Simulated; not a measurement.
# B on W (111), part 2 of 4

The task, for W: cut and relax a (111) slab, then compare the adsorption sites of B.

DFT r2SCAN, scalar-relativistic, plane waves, PAW.

### 4 Start: B, top (W)

Input file input.yaml:

```yaml
crystal:
  lattice:
    - [2.8405558791, 0.0, 0.0]
    - [-1.4202779396, 2.4599935522, 0.0]
    - [0.0, 0.0, 25.9579124897]
  atoms:
    - { symbol: W, position: [0.6666666667, 0.3333333333, 0.3274531418] }
    - { symbol: W, position: [0.3333333333, 0.6666666667, 0.4168017813] }
    - { symbol: W, position: [0.0, 0.0, 0.5070632039] }
    - { symbol: W, position: [0.6666666667, 0.3333333333, 0.5970218263] }
    - { symbol: B, position: [0.6666666667, 0.3333333333, 0.6917906179] }
basis:
  ecutwfc: 500
kpoints:
  mp_grid: { grid: [12, 12, 1] }
hamiltonian:
  xc: r2scan
scf:
  occupations: { method: gaussian, width: 0.1 }
output:
  forces: true
  eigenvalues: true
  write_density: true
  write_potential: true
  elf: true
  volumetric_format: npy
relax:
  adjacent_minimum: "off"
  f_tol: 0.03
  max_steps: 70
  constraints: [{ sites: [0, 1] }]
efield:
  axis: 3
  dipole_correction: true
  ramp_width: 0.04
```

The run is started by

```sh
$ dft run input.yaml --threads 2 --pin off --max-ram 5120MiB --backend cpu --events-out ev --progress --plain --runs-dir out
```

The program printed:

```text
Warning: RAYON_NUM_THREADS=2 ignored (pool sized by the plan → 2); use --threads N
Engine: dft, x86_64-unknown-linux-gnu
Pseudopotentials: kind: paw
Pseudopotential: W, paw, valence charge 14, recommended cutoff 500 eV (meta_gga), W.paw
Pseudopotential: B, paw, valence charge 3, recommended cutoff 500 eV (meta_gga), B.paw
Functional definition: r2SCAN
  parameter k0 = 0.174
  parameter k1 = 0.065
  parameter a1 = 4.9479
  exchange = r2scan_x(k0 = k0, k1 = k1, a1 = a1)
  correlation = r2scan_c
Crystal: 5 atoms, lattice volume = 181.387 Å³
Basis set: ecut = 500 eV, 4619 PW (Γ), exchange–correlation on 96×96×768 points (64 copies of the dense FFT grid, shifted against one another)
Bands: 36, of which v1, the nominal top of the filled ones, is band 30 counted from 1 (29 counted from 0)
Symmetry: 6 space group operations
Space group: P3m1 (ITA 156), of the structure as read, at distance tolerance 5.7e-5 Å
k-points: 19 of 144 (time reversal used)
Non-local potential: W, projectors of the file, l = 0: 3, l = 1: 2, l = 2: 2, l = 3: 1
Non-local potential: B, projectors of the file, l = 0: 2, l = 1: 2, l = 2: 1
PAW form: soft (Blöchl's): semilocal exchange-correlation on the pseudo side does not see the compensation charge
PAW frozen core: W, regenerated for the run's functional (the file was generated under x = pbe(κ = 0.804, μ = 0.2195149727645171), c = pbe(β = 0.06672455060314922))
PAW frozen core: B, regenerated for the run's functional (the file was generated under x = pbe(κ = 0.804, μ = 0.2195149727645171), c = pbe(β = 0.06672455060314922))
PAW one-centre angular grid: W, 590 points (default); XC on 160 Gauss nodes
PAW one-centre angular grid: B, 302 points (default); XC on 160 Gauss nodes
Initial density: superposition of atomic densities (neutral atoms: chi_scale 0, normalization atom), corrected by the library's trained network
Initial wavefunctions: pseudopotential atomic-orbital guess
Functional: x = r2scan, c = r2scan; τ floored in thin density (d = 2e-4 eV/Å³)
SCF iter   1: F=—  HF=-41738.074648 eV  |F-HF|=—  |Δ(HF+E_count)|=         —  Δρ=9.10e-3  dr2=1.32e0  dr2_τ=1.58e-1  ethr=1.77e-3  p=0.014 e·Å  D=1.40e-2 V/Å  ΔV_dip=-0.36 eV  dr2_dipole=5.66e-1  V_vac-E_F(+/−)=4.95/5.32 eV  ⟨swp⟩=8.3  Hψ=3364  notcnv=0
efield: sawtooth ramp at fractional position 0.9896 (placed from the atoms, in the widest stretch of the axis that holds none; the zero of the levels goes with the place), width 0.0400; the density the first Hamiltonian is built on has a dipole p = 0.014 e·Å; the dipole correction subtracts the counter field D = 1.40e-2 V/Å, which shifts the + side's vacuum level by -0.36 eV against the − side's; the planar-averaged density in the ramp window peaks in size at 2.6e-5 e/Å³
preconditioner: auto → LDOS  [metal: Δε(μ)=0.020 eV  Ē_g=4.461 eV  σ=0.100 eV  W_gap=0.11  n_scr=18 (ndim 8)  ℏωp=14.3 eV  f_vac=0.495  D(μ)=6.31/eV (n_scr^D=20)  β→1.0]
SCF iter   2: F=—  HF=-41738.050699 eV  |F-HF|=—  |Δ(HF+E_count)|=   2.39e-2  Δρ=4.10e-3  dr2=5.51e-2  dr2_τ=9.78e-3  ethr=1.77e-3  p=-0.021 e·Å  D=-2.09e-2 V/Å  ΔV_dip=0.54 eV  dr2_dipole=7.21e-3  V_vac-E_F(+/−)=5.49/4.94 eV  ⟨swp⟩=2.1  Hψ=968  notcnv=0  defer=20
SCF iter   3: F=—  HF=-41738.059522 eV  |F-HF|=—  |Δ(HF+E_count)|=   8.82e-3  Δρ=1.03e-3  dr2=2.28e-2  dr2_τ=5.83e-4  ethr=9.35e-5  p=-0.021 e·Å  D=-2.05e-2 V/Å  ΔV_dip=0.53 eV  dr2_dipole=1.87e-2  V_vac-E_F(+/−)=5.56/5.02 eV  ⟨swp⟩=2.2  Hψ=1066  notcnv=0  defer=20
SCF iter   4: F=—  HF=-41738.059509 eV  |F-HF|=—  |Δ(HF+E_count)|=   1.36e-5  Δρ=5.33e-4  dr2=3.69e-3  dr2_τ=6.82e-5  ethr=3.86e-5  p=-0.026 e·Å  D=-2.62e-2 V/Å  ΔV_dip=0.68 eV  dr2_dipole=1.56e-3  V_vac-E_F(+/−)=5.65/4.97 eV  ⟨swp⟩=1.2  Hψ=670  notcnv=0  defer=20
SCF iter   5: F=—  HF=-41738.059500 eV  |F-HF|=—  |Δ(HF+E_count)|=   8.27e-6  Δρ=1.59e-4  dr2=1.61e-4  dr2_τ=3.95e-6  ethr=6.26e-6  p=-0.030 e·Å  D=-2.95e-2 V/Å  ΔV_dip=0.77 eV  dr2_dipole=1.84e-5  V_vac-E_F(+/−)=5.72/4.95 eV  ⟨swp⟩=2.0  Hψ=869  notcnv=0  defer=20
SCF iter   6: F=—  HF=-41738.059531 eV  |F-HF|=—  |Δ(HF+E_count)|=   3.05e-5  Δρ=7.08e-5  dr2=4.30e-5  dr2_τ=1.12e-6  ethr=2.73e-7  p=-0.031 e·Å  D=-3.10e-2 V/Å  ΔV_dip=0.80 eV  dr2_dipole=8.99e-6  V_vac-E_F(+/−)=5.74/4.94 eV  ⟨swp⟩=2.2  Hψ=951  notcnv=0  defer=20
SCF iter   7: F=-41738.059532 eV  HF=-41738.059534 eV  |F-HF|=2.70e-6  |Δ(HF+E_count)|=   3.48e-6  Δρ=3.45e-5  dr2=4.68e-6  dr2_τ=1.28e-7  ethr=3.81e-8  p=-0.032 e·Å  D=-3.14e-2 V/Å  ΔV_dip=0.82 eV  dr2_dipole=6.09e-7  V_vac-E_F(+/−)=5.75/4.94 eV  ⟨swp⟩=22.3  Hψ=7733  notcnv=0
SCF 1 converged in 7 iterations: F = -41738.059532 eV  dr2 = 4.68e-6
  Residual-converged pass: ⟨swp⟩=1.0  Hψ=760  notcnv=0  max |occ|·‖R‖ = 6.9e-9 eV (tolerance 1.0e-8 eV)  dr2=4.68e-6  dr2_τ=1.28e-7  dr2_onsite=5.87e-8  max |Δocc| = 3.3e-10
relax step   1: F+E_penalty+E_count = -41738.05953159 eV  Δ(F+E_penalty+E_count) = +0.000e0 eV  max|allowed force component| = 1.790e0 eV/Å  Δτ_max = 0.0000 Å  (7 SCF iters, dr2 threshold 2.25e-5 eV, accepted)
[... 11 lines left out ...]
relax step   2: F+E_penalty+E_count = -41738.31486970 eV  Δ(F+E_penalty+E_count) = -2.553e-1 eV  max|allowed force component| = 1.549e0 eV/Å  Δτ_max = 0.1974 Å  (6 SCF iters, dr2 threshold 1.00e-4 eV, accepted)
[... 10 lines left out ...]
relax step   3: F+E_penalty+E_count = -41738.35484373 eV  Δ(F+E_penalty+E_count) = -3.997e-2 eV  max|allowed force component| = 9.160e-1 eV/Å  Δτ_max = 0.1932 Å  (7 SCF iters, dr2 threshold 1.00e-4 eV, accepted)
[... 9 lines left out ...]
relax step   4: F+E_penalty+E_count = -41738.38535974 eV  Δ(F+E_penalty+E_count) = -3.052e-2 eV  max|allowed force component| = 7.957e-2 eV/Å  Δτ_max = 0.0373 Å  (6 SCF iters, dr2 threshold 1.00e-4 eV, accepted)
[... 10 lines left out ...]
relax step   5: F+E_penalty+E_count = -41738.38591022 eV  Δ(F+E_penalty+E_count) = -5.505e-4 eV  max|allowed force component| = 3.950e-3 eV/Å  Δτ_max = 0.0150 Å  (7 SCF iters, accepted)
iter 1 solved again at ethr=1.29e-10 eV; its pass at ethr=3.10e-3 eV (dr2=7.60e-8 eV) is discarded
SCF iter   1: F=—  HF=-41738.385910 eV  |F-HF|=—  |Δ(HF+E_count)|=         —  Δρ=2.79e-6  dr2=7.40e-8  dr2_τ=1.03e-9  ethr=1.29e-10  p=-0.040 e·Å  D=-3.97e-2 V/Å  ΔV_dip=1.03 eV  dr2_dipole=2.08e-8  V_vac-E_F(+/−)=5.99/4.96 eV  ⟨swp⟩=1.0  Hψ=2972  notcnv=0
efield: sawtooth ramp at fractional position 0.9896 (kept from the solve that this one continues, or follows in the run), width 0.0400; the density the first Hamiltonian is built on has a dipole p = -0.040 e·Å; the dipole correction subtracts the counter field D = -3.97e-2 V/Å, which shifts the + side's vacuum level by +1.03 eV against the − side's; the planar-averaged density in the ramp window peaks in size at 3.5e-7 e/Å³
preconditioner: auto → LDOS  [metal: Δε(μ)=0.001 eV  Ē_g=4.554 eV  σ=0.100 eV  W_gap=0.01  n_scr=18 (ndim 8)  ℏωp=14.3 eV  f_vac=0.505  D(μ)=6.76/eV (n_scr^D=38)  β→1.0]
SCF iter   2: F=-41738.385910 eV  HF=-41738.385910 eV  |F-HF|=1.99e-8  |Δ(HF+E_count)|=   7.71e-9  Δρ=2.24e-6  dr2=2.82e-8  dr2_τ=1.08e-9  ethr=1.25e-10  p=-0.040 e·Å  D=-3.97e-2 V/Å  ΔV_dip=1.03 eV  dr2_dipole=3.99e-10  V_vac-E_F(+/−)=5.99/4.96 eV  ⟨swp⟩=11.5  Hψ=5372  notcnv=0
SCF 6 converged in 2 iterations: F = -41738.385910 eV  dr2 = 2.82e-8
WARN: The output density's exchange-correlation potential varies sharply where the density is thin. Do not read a vacuum level from v_tot or v_xc, or from such a field of the output density. On a cell that repeats whose density bears no net charge and no dipole along the vacuum's axis use v_es (v_loc + v_h of the components); under efield.dipole_correction with no amplitude use v_es + v_field, which holds any external_charges[].barrier, or the levels of the report's work_function block, which leave it out; under a non-zero efield.amplitude the vacuum is tilted and has no level; on a cell that repeats and bears such a dipole with no correction it is tilted too, and efield.dipole_correction with no amplitude gives each side of its ramp a level where efield: is served; in a cell that repeats whose density bears a net charge (total_charge, or a fill off its count) it is curved and has none; of a slab under crystal.periodic whose density bears no net charge use v_es, which has a level on each side, short of where the two are joined; of another it falls or rises all the way out and has none; of a slab beside external_charges read slab_vacuum_level instead, which it has where they leave it neutral. The grid or the basis barely resolves most such structure, and the values can differ between equally converged runs; as a rule a tighter scf.convergence.dr2_threshold does not remove it. Where the density itself ripples (under the LDA too) a higher basis.ecutwfc lessens it. The files hold the spikes' plane waves up to the density's cutoff. Files: v_tot_of_output_density and the like, and their columns of v_z.tsv (output.write_potential); v_xc_of_output_density and the like, and their columns of v_comp_z.tsv (output.write_potential_components). Measured: with its Gaussian average of σ = 0.25 Å subtracted twice, the exchange-correlation potential is over 0.1 eV at 1855 of the grid points where the equally averaged density (valence and model cores) is under 1e-3 e/Å³, and 0.436 eV at the most among them, at an averaged density of 4.3e-9 e/Å³. The input density's (outcome.potential() and, of a run that writes arrays, v_tot and v_xc) is over 0.1 eV, so measured, at 102 points of its own thin density, 0.475 eV at the most. See output.write_potential in the manual, Limitations
SCF converged after 2 iterations
Free energy (F): -41738.385910 eV
Harris-Foulkes:  -41738.385910 eV  (|F-HF|=1.99e-8)
Internal energy: -41738.352117 eV  (E = F + TS)
E sigma→0 (E₀):  -41738.369014 eV
Entropy (-TS):   -0.033794 eV (-6.759 meV/atom)
Fermi energy:    4.888868 eV
Dipole field:    D = -0.039712 V/Å  (p = -0.039808 e·Å, saw-weighted, corrected)
Work function:   Φ+ = 5.9866 eV   Φ− = 4.9558 eV
Levels:          The Fermi level and band energies are counted from a zero that moves with the ramp; work functions are not
--- Per-component energies (eV) ---
  E_band       = -1332.924023
  E_kinetic    = 1828.057800
  E_local      = -77080.973142  (includes V_loc(G=0)·N_el)
  E_nonlocal   = 22.174347
  E_hartree    = 37723.280845
  E_xc         = -1017.361167
  E_vxc        = -1067.142793  (∫ρ·V_xc dr)
  E_paw        = -34452.242039  (= ΣΔE_a)
  E_vpaw       = -534.980153  (= ΣTr[D̂ρ^β])
  E_aug_tail   = -0.000184  (compensation charges beyond the density's cutoff)
  E_vtau       = 55.583020  (kinetic-family band-sum trace: ∫τ·v_τ [+ j·A + Jᵃ·Aᵃ] dr)
  E_efield     = 0.000790  (sawtooth field / dipole correction)
  E_vefield    = -2.198217  (∫n·V_field dr)
  E_ewald      = 31241.080870
  E_core_change = -2.370237  (= ΣΔE_core)
  E_smearing   = -0.033794  (= −TS)
  E_closure    = -0.000000  (closes the sum)
  Σ components = -41738.385910   (vs F -41738.385910, Δ=0.00e0)
--- Forces (eV/Å), atoms counted from 1 ---
  atom   1  W     -0.00000000     0.00000000    -0.11027133
  atom   2  W      0.00000000    -0.00000000     0.10242100
  atom   3  W      0.00000000    -0.00000000     0.00228716
  atom   4  W     -0.00000000     0.00000000     0.00154559
  atom   5  B     -0.00000000     0.00000000     0.00405893
  max |Σ_I F_I| component: 4.13e-5 eV/Å
--- Band table (eV; the first three rows and the last of 19) ---
  k-point 0: bands = ["-70.6971", "-70.6645", "-70.6207", "-70.5998", "-34.8105", "-34.5376", "-34.1615", "-33.8298", "-33.8155", "-33.8155", "-33.7550", "-33.7550", "-33.7020", "-33.7020", "-33.6571", "-33.6571", "-4.6177", "-3.7627", "-2.3926", "-1.2678", "-1.0033", "2.6776", "3.4478", "3.7786", "4.2664", "4.2664", "4.3371", "4.5024", "4.5024", "4.7331", "4.7331", "4.9248", "4.9248", "5.1888", "7.3971", "7.3971"]
[... 3 lines left out ...]
--- Relaxed structure (5 steps of the walk, 5 accepted, 0 SCFs on fresh bases) ---
  F+E_penalty+E_count = -41738.38591022 eV   max|allowed force component| = 3.950e-3 eV/Å
  atoms:
    - { symbol: W, position: [0.6666666666666666, 0.33333333333333326, 0.3274531418] }
    - { symbol: W, position: [0.33333333333333326, 0.6666666666666666, 0.4168017813] }
    - { symbol: W, position: [-3.7008019192533485e-17, -1.4802973661453336e-17, 0.5070614739715436] }
    - { symbol: W, position: [0.6666666666666666, 0.33333333333333326, 0.5980806925237458] }
    - { symbol: B, position: [0.6666666666666666, 0.33333333333333326, 0.6807246204228053] }
```

It took 22 s on 2 threads of AMD EPYC 9R45 (Zen 5), shared host; peak memory 0.98 GiB.

The steps of the relaxation:

| step | energy from step 1 (eV/cell) | largest force component (eV/Å) |
| --- | --- | --- |
| 1 | 0.0000 | 1.7903 |
| 2 | -0.2553 | 1.5495 |
| 3 | -0.2953 | 0.9160 |
| 4 | -0.3258 | 0.0796 |
| 5 | -0.3264 | 0.0040 |

Step 1 is the start.

Read from this run: work function 5.99 eV (top face), 4.96 eV (bottom face); dipole along +c -0.040 e·Å per cell.

Density in a lattice plane of the grid's cell (edges 2.84 and 25.96 Å, at 0.333 of the third edge), which holds W and B.

Ten even steps from '0' (0.00 e/Å³) to '9' (4.77 e/Å³):
```
000000
000000
000000
000000
000000
000010
000111
101979
000000
131000
000000
111000
000474
000252
000000
000000
000000
000000
000000
000000
```
Columns run along the first of these edges and rows up along the second, over one cell in 6 and 20 even steps from the bottom left corner. Atoms in the plane (fractional): W at (0.67, 0.33), W at (0.67, 0.60), B at (0.67, 0.68).

ELF in the same plane.

Ten even steps from '0' (0.00) to '9' (0.86):
```
000000
000000
000000
000000
101575
838999
435898
343707
434333
353353
323444
232464
242676
252585
121000
000000
000000
000000
000000
000000
```
Columns run along the first of these edges and rows up along the second, over one cell in 6 and 20 even steps from the bottom left corner. Atoms in the plane (fractional): W at (0.67, 0.33), W at (0.67, 0.60), B at (0.67, 0.68).

Both are smooth fields of the valence electrons: close to the nuclei they are not physical.

Outside the cores ELF peaks at 0.96 beside B, off the lines to its neighbours, 0.9 Å from B; 0.88 on the B–W line, 0.7 Å from B; 0.68 between the atoms, 1.9 Å from W.

(Part 2 of 4 ends here.)
